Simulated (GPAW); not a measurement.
# AlFe3B (Pm-3m) in GPAW: a series of runs

Aim: see how the results for AlFe3B move with the level of theory and the settings. Levels: r2SCAN, PBE. Tasks: equation of state.

Everything below comes from runs of GPAW 26.7.0. Logs are shortened: lines on timing, memory, paths and dates and some standing lists are left out, and cuts for length are marked. The log counts tension as positive stress, the text compression.

### 1 Starting point

Symmetry: Pm-3m, No. 221, cubic system. The conventional cell has a = 3.822 Å, b = 3.822 Å, c = 3.822 Å, α = 90.00°, β = 90.00°, γ = 90.00°. Fe (site symmetry 4/mmm) is surrounded by 2 B at 1.91 Å. Around Al (site symmetry m-3m) lie 12 Fe at 2.70 Å. Around B (site symmetry m-3m) lie 6 Fe at 1.91 Å.

The cell comes from a database or a generator and needn't be the stable form of this composition.

### 2 Equation of state, r2SCAN, collinear spin, ferromagnetic start

run.py reads:

```python
from ase import Atoms
from ase.eos import EquationOfState
from ase.io import Trajectory
from ase.units import GPa
from gpaw import GPAW, PW

atoms = Atoms(['Fe', 'Fe', 'Fe', 'Al', 'B'],
              cell=[[3.822322, 0.0, 0.0],
                    [0.0, 3.822322, 0.0],
                    [0.0, 0.0, 3.822322]],
              scaled_positions=[[0.0, 0.0, 0.5],
                                [0.0, 0.5, 0.0],
                                [0.5, 0.0, 0.0],
                                [0.5, 0.5, 0.5],
                                [0.0, 0.0, 0.0]],
              pbc=True)
atoms.set_initial_magnetic_moments([3.0, 3.0, 3.0, 0.0, 0.0])

traj = Trajectory('eos.traj', 'w')
volumes, energies = [], []
for x in [0.94, 0.96, 0.98, 1.0, 1.02, 1.04, 1.06]:
    a = atoms.copy()
    a.set_cell(atoms.cell * x**(1 / 3), scale_atoms=True)
    calc = GPAW(mode=PW(800),
                xc='MGGA_X_R2SCAN+MGGA_C_R2SCAN',
                kpts={'size': (6, 6, 6), 'gamma': True},
                occupations={'name': 'fermi-dirac', 'width': 0.05},
                nbands=33,
                convergence={'density': 1e-05, 'energy': 1e-05},
                maxiter=150,
                txt=f'eos-{x:.2f}.txt')
    a.calc = calc
    energies.append(a.get_potential_energy(force_consistent=True))
    volumes.append(a.get_volume())
    p = -a.get_stress()[:3].mean() / GPa
    calc.write(f'eos-{x:.2f}.gpw')
    traj.write(a)
    print(f'{x:.2f} {volumes[-1]:10.4f} A^3 {energies[-1]:14.6f} eV {p:9.3f} GPa', flush=True)

v0, e0, B = EquationOfState(volumes, energies, eos='birchmurnaghan').fit()
print(f'V0 = {v0:.4f} A^3, E0 = {e0:.6f} eV, B0 = {B / GPa:.2f} GPa')
```

Potentials or basis: GPAW PAW data sets (gpaw-data 1.2.1), pw.

Command:

```
$ OMP_NUM_THREADS=1 python run.py
```

Output:

```text
__  _  _
 | _ |_)|_||  |
 |__||  | ||/\| - 26.7.0

Input parameters:
  mode=PW(ecut=800.0),
  convergence={'density': 1e-05, 'energy': 1e-05},
  kpts=MonkhorstPack(size=(6, 6, 6), gamma=True),
  maxiter=150,
  nbands=33,
  occupations=Occupations(name='fermi-dirac', width=0.05),
  xc=XC(name='MGGA_X_R2SCAN+MGGA_C_R2SCAN')

Diagonalizing LCAO Hamiltonian
Converting LCAO to pw mode
   .--------.
  /|        |
 * |        |
 | |        |
 | |  Al    |
 Fe.--------.
 |Fe       /
 B---Fe---*

Atoms  # Å, Bohr magnetons
|   | symbol |        x |        y |        z |    initial magnetic moments |
|---|--------|----------|----------|----------|-----------------------------|
| 0 |     Fe | 0.000000 | 0.000000 | 1.872147 | ( 0.0000,  0.0000,  3.0000) |
| 1 |     Fe | 0.000000 | 1.872147 | 0.000000 | ( 0.0000,  0.0000,  3.0000) |
| 2 |     Fe | 1.872147 | 0.000000 | 0.000000 | ( 0.0000,  0.0000,  3.0000) |
| 3 |     Al | 1.872147 | 1.872147 | 1.872147 | ( 0.0000,  0.0000,  0.0000) |
| 4 |      B | 0.000000 | 0.000000 | 0.000000 | ( 0.0000,  0.0000,  0.0000) |

Unit cell  # Å
| periodic |        x |        y |        z |  lengths |    angles |
|----------|----------|----------|----------|----------|-----------|
|      yes | 3.744294 | 0.000000 | 0.000000 | 3.744294 | 90.000000 |
|      yes | 0.000000 | 3.744294 | 0.000000 | 3.744294 | 90.000000 |
|      yes | 0.000000 | 0.000000 | 3.744294 | 3.744294 | 90.000000 |

Number of symmetries: 48
Symmetry operations  # r_c * U_cc + t_c -> r_c
|    | kind |            matrix            |
|----|------|------------------------------|
|  0 |  E   |  1, 0, 0,  0, 1, 0,  0, 0, 1 |
|  1 |  σ   |  1, 0, 0,  0, 1, 0,  0, 0,-1 |
|  2 |  σ   |  1, 0, 0,  0, 0, 1,  0, 1, 0 |
|  3 |  C4  |  1, 0, 0,  0, 0, 1,  0,-1, 0 |
|  4 |  C4  |  1, 0, 0,  0, 0,-1,  0, 1, 0 |
|  5 |  σ   |  1, 0, 0,  0, 0,-1,  0,-1, 0 |
|  6 |  σ   |  1, 0, 0,  0,-1, 0,  0, 0, 1 |
|  7 |  C2  |  1, 0, 0,  0,-1, 0,  0, 0,-1 |
|  8 |  σ   |  0, 1, 0,  1, 0, 0,  0, 0, 1 |
|  9 |  C2  |  0, 1, 0,  1, 0, 0,  0, 0,-1 |
| 10 |  C3  |  0, 1, 0,  0, 0, 1,  1, 0, 0 |
| 11 |  S6  |  0, 1, 0,  0, 0, 1, -1, 0, 0 |
| 12 |  S6  |  0, 1, 0,  0, 0,-1,  1, 0, 0 |
| 13 |  C3  |  0, 1, 0,  0, 0,-1, -1, 0, 0 |
| 14 |  C4  |  0, 1, 0, -1, 0, 0,  0, 0, 1 |
| 15 |  S4  |  0, 1, 0, -1, 0, 0,  0, 0,-1 |
| 16 |  C3  |  0, 0, 1,  1, 0, 0,  0, 1, 0 |
| 17 |  S6  |  0, 0, 1,  1, 0, 0,  0,-1, 0 |
| 18 |  σ   |  0, 0, 1,  0, 1, 0,  1, 0, 0 |
| 19 |  C4  |  0, 0, 1,  0, 1, 0, -1, 0, 0 |
| 20 |  C2  |  0, 0, 1,  0,-1, 0,  1, 0, 0 |
| 21 |  S4  |  0, 0, 1,  0,-1, 0, -1, 0, 0 |
| 22 |  S6  |  0, 0, 1, -1, 0, 0,  0, 1, 0 |
| 23 |  C3  |  0, 0, 1, -1, 0, 0,  0,-1, 0 |
| 24 |  S6  |  0, 0,-1,  1, 0, 0,  0, 1, 0 |
| 25 |  C3  |  0, 0,-1,  1, 0, 0,  0,-1, 0 |
| 26 |  C4  |  0, 0,-1,  0, 1, 0,  1, 0, 0 |
| 27 |  σ   |  0, 0,-1,  0, 1, 0, -1, 0, 0 |
| 28 |  S4  |  0, 0,-1,  0,-1, 0,  1, 0, 0 |
| 29 |  C2  |  0, 0,-1,  0,-1, 0, -1, 0, 0 |
| 30 |  C3  |  0, 0,-1, -1, 0, 0,  0, 1, 0 |
| 31 |  S6  |  0, 0,-1, -1, 0, 0,  0,-1, 0 |
| 32 |  C4  |  0,-1, 0,  1, 0, 0,  0, 0, 1 |
| 33 |  S4  |  0,-1, 0,  1, 0, 0,  0, 0,-1 |
| 34 |  S6  |  0,-1, 0,  0, 0, 1,  1, 0, 0 |
| 35 |  C3  |  0,-1, 0,  0, 0, 1, -1, 0, 0 |
| 36 |  C3  |  0,-1, 0,  0, 0,-1,  1, 0, 0 |
| 37 |  S6  |  0,-1, 0,  0, 0,-1, -1, 0, 0 |
| 38 |  σ   |  0,-1, 0, -1, 0, 0,  0, 0, 1 |
| 39 |  C2  |  0,-1, 0, -1, 0, 0,  0, 0,-1 |
| 40 |  σ   | -1, 0, 0,  0, 1, 0,  0, 0, 1 |
| 41 |  C2  | -1, 0, 0,  0, 1, 0,  0, 0,-1 |
| 42 |  C2  | -1, 0, 0,  0, 0, 1,  0, 1, 0 |
| 43 |  S4  | -1, 0, 0,  0, 0, 1,  0,-1, 0 |
| 44 |  S4  | -1, 0, 0,  0, 0,-1,  0, 1, 0 |
| 45 |  C2  | -1, 0, 0,  0, 0,-1,  0,-1, 0 |
| 46 |  C2  | -1, 0, 0,  0,-1, 0,  0, 0, 1 |
| 47 |  i   | -1, 0, 0,  0,-1, 0,  0, 0,-1 |

BZ-sampling:
  Number of BZ points: 216
  Number of IBZ points: 20

  Monkhorst-Pack size: [6, 6, 6]
  Monkhorst-Pack shift: [0.08333333333333333, 0.08333333333333333, 0.08333333333333333]

K-points  # in reciprocal-cell coordinates
|     |                                coordinates |     weight |
|-----|--------------------------------------------|------------|
|   0 | (  0.00000000,   0.00000000,   0.00000000) | 0.00462963 |
|   1 | (  0.16666667,   0.00000000,   0.00000000) | 0.02777778 |
|   2 | (  0.16666667,   0.16666667,   0.00000000) | 0.05555556 |
|   3 | (  0.16666667,   0.16666667,   0.16666667) | 0.03703704 |
|   4 | (  0.33333333,   0.00000000,   0.00000000) | 0.02777778 |
|   5 | (  0.33333333,   0.16666667,   0.00000000) | 0.11111111 |
|   6 | (  0.33333333,   0.16666667,   0.16666667) | 0.11111111 |
|   7 | (  0.33333333,   0.33333333,   0.00000000) | 0.05555556 |
|   8 | (  0.33333333,   0.33333333,   0.16666667) | 0.11111111 |
|   9 | (  0.33333333,   0.33333333,   0.33333333) | 0.03703704 |
| ... |                                            |            |
|  19 | (  0.50000000,   0.50000000,   0.50000000) | 0.00462963 |

Plane wave coefficients: 2730
Cutoff: 800.0 eV

Spin-components: 2 (collinear spins)
Bands:           33
Projectors:      28
Spin-degeneracy: 1
Datatype:        complex128

Parallelization:
  kpt:    1
  domain: 1
  band:   1

Density:
  Valence electrons: 30.0
  Components: 2
  Grid points: [25 25 25]
  Charge: 0.0  # |e|

Potential:
  Grid points: [25 25 25]

species:
  Fe:
    name:    Iron
    Z:       26.0
    valence: 8
    core:    18
    charge:  0.0  # [|e|]
    compensation charges:
      type: gauss
      rc: 0.33  # [Å]
      lmax: 2
    cutoffs:
      filter: 2.06  # [Å]
      core: 2.67  # [Å]
    projectors
    | kind |    occ | energy [eV] | rcut [Å] |
    |------|--------|-------------|----------|
    |   4s |  2.000 |      -5.291 |    1.164 |
    |   4p |  0.000 |      -1.326 |    1.058 |
    |   3d |  6.000 |      -7.505 |    1.058 |
    |    s |        |      21.920 |    1.164 |
    |    p |        |      25.885 |    1.058 |
    |    d |        |      19.706 |    1.058 |

    Using partial waves for Fe as LCAO basis

  Al:
    name:    Aluminium
    Z:       13.0
    valence: 3
    core:    10
    charge:  0.0  # [|e|]
    compensation charges:
      type: gauss
      rc: 0.34  # [Å]
      lmax: 2
    cutoffs:
      filter: 1.91  # [Å]
      core: 2.36  # [Å]
    projectors
    | kind |    occ | energy [eV] | rcut [Å] |
    |------|--------|-------------|----------|
    |   3s |  2.000 |      -7.753 |    1.085 |
    |   3p |  1.000 |      -2.712 |    1.085 |
    |    s |        |      19.459 |    1.085 |
    |    p |        |      24.499 |    1.085 |
    |    d |        |       0.000 |    1.085 |

    Using partial waves for Al as LCAO basis

  B:
    name:    Boron
    Z:       5.0
    valence: 3
    core:    2
    charge:  0.0  # [|e|]
    compensation charges:
      type: gauss
      rc: 0.20  # [Å]
      lmax: 2
    cutoffs:
      filter: 1.14  # [Å]
      core: 1.38  # [Å]
    projectors
    | kind |    occ | energy [eV] | rcut [Å] |
    |------|--------|-------------|----------|
    |   2s |  2.000 |      -9.443 |    0.635 |
    |   2p |  1.000 |      -3.606 |    0.635 |
    |    s |        |      17.768 |    0.635 |
    |    p |        |      23.605 |    0.635 |
    |    d |        |       0.000 |    0.635 |

    Using partial waves for B as LCAO basis

Reference energy: -111131.276632  # eV

eigensolver:
  PPCG
  Converge bands: occupied
  niter=2

density mixing:
  MSR1-Mixer
  Pratt-step length: 0.05
  Maximum mixing coefficient: 0.75
  Old densities: 10
  SVD Regularization: 0.005
  Good broyden scale: 1.0
  Trust region scale: 1.0
  Backstep threshold: 4.0
  History deletion threshold: 6.0
  Fourier metric: weight=20.0, sigma=0.015

occupation numbers:
  Fermi-Dirac:
    width: 0.0500  # eV

poisson solver:
  ecut: 6400.0  # eV

xc functional:
  name: MGGA_X_R2SCAN+MGGA_C_R2SCAN with 2 nearest neighbor stencil

convergence criteria:
- Maximum integral of absolute [dens]ity change: 1e-05 electrons / valence electron
- Maximum [total energy] change in last 3 cyles: 1e-05 eV / valence electron
- Maximum integral of absolute [eigenst]ate change: 4e-08 eV^2 / valence electron
maximum number of iterations: 150

SCF iterations
|iter     | |      energy | eigst |  dens |  magmom |
|---------|-|-------------|-------|-------|---------|
|iter:   1| |  -56.962397 | +0.62 |       |  +9.0232|
|iter:   2| |  -57.238340 | -0.84 | -0.79 |  +8.9263|
|iter:   3| |  -56.713094 | -1.12 | -0.82 |  +7.5719|
|iter:   4| |  -56.868246 | -1.91 | -1.17 |  +6.7522|
|iter:   5| |  -56.940112 | -2.77 | -1.45 |  +6.2713|
|iter:   6| |  -56.975840 | -2.77 | -1.65 |  +5.5121|
|iter:   7| |  -56.978727 | -3.98 | -2.19 |  +5.5202|
|iter:   8| |  -56.979810 | -4.21 | -2.44 |  +5.4535|
|iter:   9| |  -56.979573 | -4.36 | -2.74 |  +5.3860|
|iter:  10| |  -56.979342 | -5.02 | -3.08 |  +5.3619|
|iter:  11| |  -56.979458c| -6.02 | -3.58 |  +5.3639|
|iter:  12| |  -56.979583c| -6.34 | -3.90 |  +5.3712|
|iter:  13| |  -56.979616c| -7.31 | -4.38 |  +5.3738|
|iter:  14| |  -56.979629c| -8.07c| -4.81 |  +5.3748|
|iter:  15| |  -56.979634c| -7.93c| -5.28c|  +5.3753|

Converged in 15 steps
Energy contributions relative to reference atoms: (reference = -111131.276632)

Energy contributions:
  Kinetic:          56.508362
  Coulomb:         -44.106544
  Zero:              0.260538
  External:          0.000000
  Xc:              -69.623606
  Entropy:          -0.036768
  Spinorbit:         0.000000
  ----------------------------
  Free energy:     -56.998018
  Extrapolated:    -56.979634

dipole moment: (-24.023194, -24.023194, -24.023194)  # |e|*Ang

Total magnetic moment: (0.000000, 0.000000, 5.375260)

Local magnetic moments
|        x |        y |         z |
|----------|----------|-----------|
| 0.000000 | 0.000000 |  1.990661 |  # Fe   0
| 0.000000 | 0.000000 |  1.990661 |  # Fe   1
| 0.000000 | 0.000000 |  1.990661 |  # Fe   2
| 0.000000 | 0.000000 | -0.109449 |  # Al   3
| 0.000000 | 0.000000 | -0.085562 |  # B    4

Fermi level: 10.203
Eigenvalues  # (at kpt = [0.000, 0.000, 0.000])
| band index |      eig [eV] | occ [0-1] |      eig [eV] | occ [0-1] |
|------------|---------------|-----------|---------------|-----------|
|          0 |        -1.785 |     1.000 |        -2.142 |     1.000 |
|        ... |               |           |               |           |
|          7 |         7.742 |     1.000 |         7.698 |     1.000 |
|          8 |         7.742 |     1.000 |         7.698 |     1.000 |
|          9 |         7.742 |     1.000 |         7.698 |     1.000 |
|         10 |         8.057 |     1.000 |        10.576 |     0.001 |
|         11 |         8.057 |     1.000 |        10.576 |     0.001 |
|         12 |         8.057 |     1.000 |        10.934 |     0.000 |
|         13 |         8.373 |     1.000 |        10.934 |     0.000 |
|         14 |         8.373 |     1.000 |        10.934 |     0.000 |
|         15 |         9.183 |     1.000 |        11.856 |     0.000 |
|         16 |         9.259 |     1.000 |        12.283 |     0.000 |
|         17 |         9.259 |     1.000 |        12.283 |     0.000 |
|         18 |         9.259 |     1.000 |        12.283 |     0.000 |
|         19 |        15.178 |     0.000 |        14.979 |     0.000 |
|         20 |        15.339 |     0.000 |        14.979 |     0.000 |
|         21 |        15.339 |     0.000 |        14.979 |     0.000 |
|        ... |               |           |               |           |
|         32 |        28.990 |     0.000 |        29.052 |     0.000 |

No gap
No difference between direct/indirect transitions

Stress tensor  # eV/Ang^3
|         x |         y |         z |
|-----------|-----------|-----------|
| -0.098700 |  0.000000 |  0.000000 |
|  0.000000 | -0.098700 |  0.000000 |
|  0.000000 |  0.000000 | -0.098700 |

# Writing to eos-0.94.gpw (mode='')
```

Wall time 26 min (1 thread of Arm Neoverse V2, shared host); peak memory 1 GiB.

Results:

| Item | Value |
| --- | --- |
| Equilibrium volume | 11.56 Å³/atom (rough: see the caveat) |
| Bulk modulus | 122 GPa (rough) |

Energy against volume, from the lowest point:
| volume (Å³/atom) | energy (meV/atom) |
| --- | --- |
| 10.499 | 49.20 |
| 10.722 | 28.83 |
| 10.946 | 14.40 |
| 11.169 | 5.71 |
| 11.392 | 1.05 |
| 11.616 | 0.00 |
| 11.839 | 2.57 |

Caveat: the fit is doubtful: noisy points or a state that changes with volume; the PAW data sets were made with another functional, which shifts forces and pressure a little.

### 3 Equation of state, PBE, collinear spin, ferromagnetic start

run.py, as its differences from that of step 2:

```diff
@@ -24,3 +24,3 @@
     calc = GPAW(mode=PW(800),
-                xc='MGGA_X_R2SCAN+MGGA_C_R2SCAN',
+                xc='PBE',
                 kpts={'size': (6, 6, 6), 'gamma': True},
```

Potentials or basis: GPAW PAW data sets (gpaw-data 1.2.1), pw.

Command:

```
$ OMP_NUM_THREADS=1 python run.py
```

Output:

```text
__  _  _
 | _ |_)|_||  |
 |__||  | ||/\| - 26.7.0

Input parameters:
  mode=PW(ecut=800.0),
  convergence={'density': 1e-05, 'energy': 1e-05},
  kpts=MonkhorstPack(size=(6, 6, 6), gamma=True),
  maxiter=150,
  nbands=33,
  occupations=Occupations(name='fermi-dirac', width=0.05),
  xc=XC(name='PBE')

Diagonalizing LCAO Hamiltonian
Converting LCAO to pw mode
   .--------.
  /|        |
 * |        |
 | |        |
 | |  Al    |
 Fe.--------.
 |Fe       /
 B---Fe---*

Atoms  # Å, Bohr magnetons
|   | symbol |        x |        y |        z |    initial magnetic moments |
|---|--------|----------|----------|----------|-----------------------------|
[... 260 lines left out ...]
| 0.000000 | 0.000000 |  1.418893 |  # Fe   0
| 0.000000 | 0.000000 |  1.418893 |  # Fe   1
| 0.000000 | 0.000000 |  1.418893 |  # Fe   2
| 0.000000 | 0.000000 | -0.074390 |  # Al   3
| 0.000000 | 0.000000 | -0.049589 |  # B    4

Fermi level: 10.028
Eigenvalues  # (at kpt = [0.000, 0.000, 0.000])
| band index |      eig [eV] | occ [0-1] |      eig [eV] | occ [0-1] |
|------------|---------------|-----------|---------------|-----------|
|          0 |        -1.125 |     1.000 |        -1.132 |     1.000 |
|        ... |               |           |               |           |
|          7 |         8.179 |     1.000 |         8.107 |     1.000 |
|          8 |         8.179 |     1.000 |         8.107 |     1.000 |
|          9 |         8.179 |     1.000 |         8.107 |     1.000 |
|         10 |         8.452 |     1.000 |        10.206 |     0.028 |
|         11 |         8.452 |     1.000 |        10.206 |     0.028 |
|         12 |         8.452 |     1.000 |        10.239 |     0.014 |
|         13 |         9.086 |     1.000 |        10.239 |     0.014 |
|         14 |         9.086 |     1.000 |        10.239 |     0.014 |
|         15 |         9.921 |     0.895 |        11.351 |     0.000 |
|         16 |         9.992 |     0.673 |        11.522 |     0.000 |
|         17 |         9.992 |     0.673 |        11.522 |     0.000 |
|         18 |         9.992 |     0.673 |        11.522 |     0.000 |
|         19 |        15.031 |     0.000 |        14.829 |     0.000 |
|         20 |        15.031 |     0.000 |        14.829 |     0.000 |
|         21 |        15.031 |     0.000 |        14.829 |     0.000 |
|        ... |               |           |               |           |
|         32 |        28.031 |     0.000 |        27.997 |     0.000 |

No gap
No difference between direct/indirect transitions

Stress tensor  # eV/Ang^3
|         x |         y |         z |
|-----------|-----------|-----------|
| -0.090316 |  0.000000 |  0.000000 |
|  0.000000 | -0.090316 |  0.000000 |
|  0.000000 |  0.000000 | -0.090316 |

# Writing to eos-0.94.gpw (mode='')
```

It took 10 min on 1 thread of Arm Neoverse V2, shared host; peak memory 0.52 GiB.

Results:

```
Equilibrium volume                      : 11.24 Å³/atom
Bulk modulus                            : 189 GPa
Pressure derivative of the bulk modulus : 4.3
```

Energy against volume, from the lowest point:
| volume (Å³/atom) | energy (meV/atom) |
| --- | --- |
| 10.499 | 32.71 |
| 10.722 | 15.32 |
| 10.946 | 4.61 |
| 11.169 | 0.00 |
| 11.392 | 0.80 |
| 11.616 | 6.51 |
| 11.839 | 16.61 |
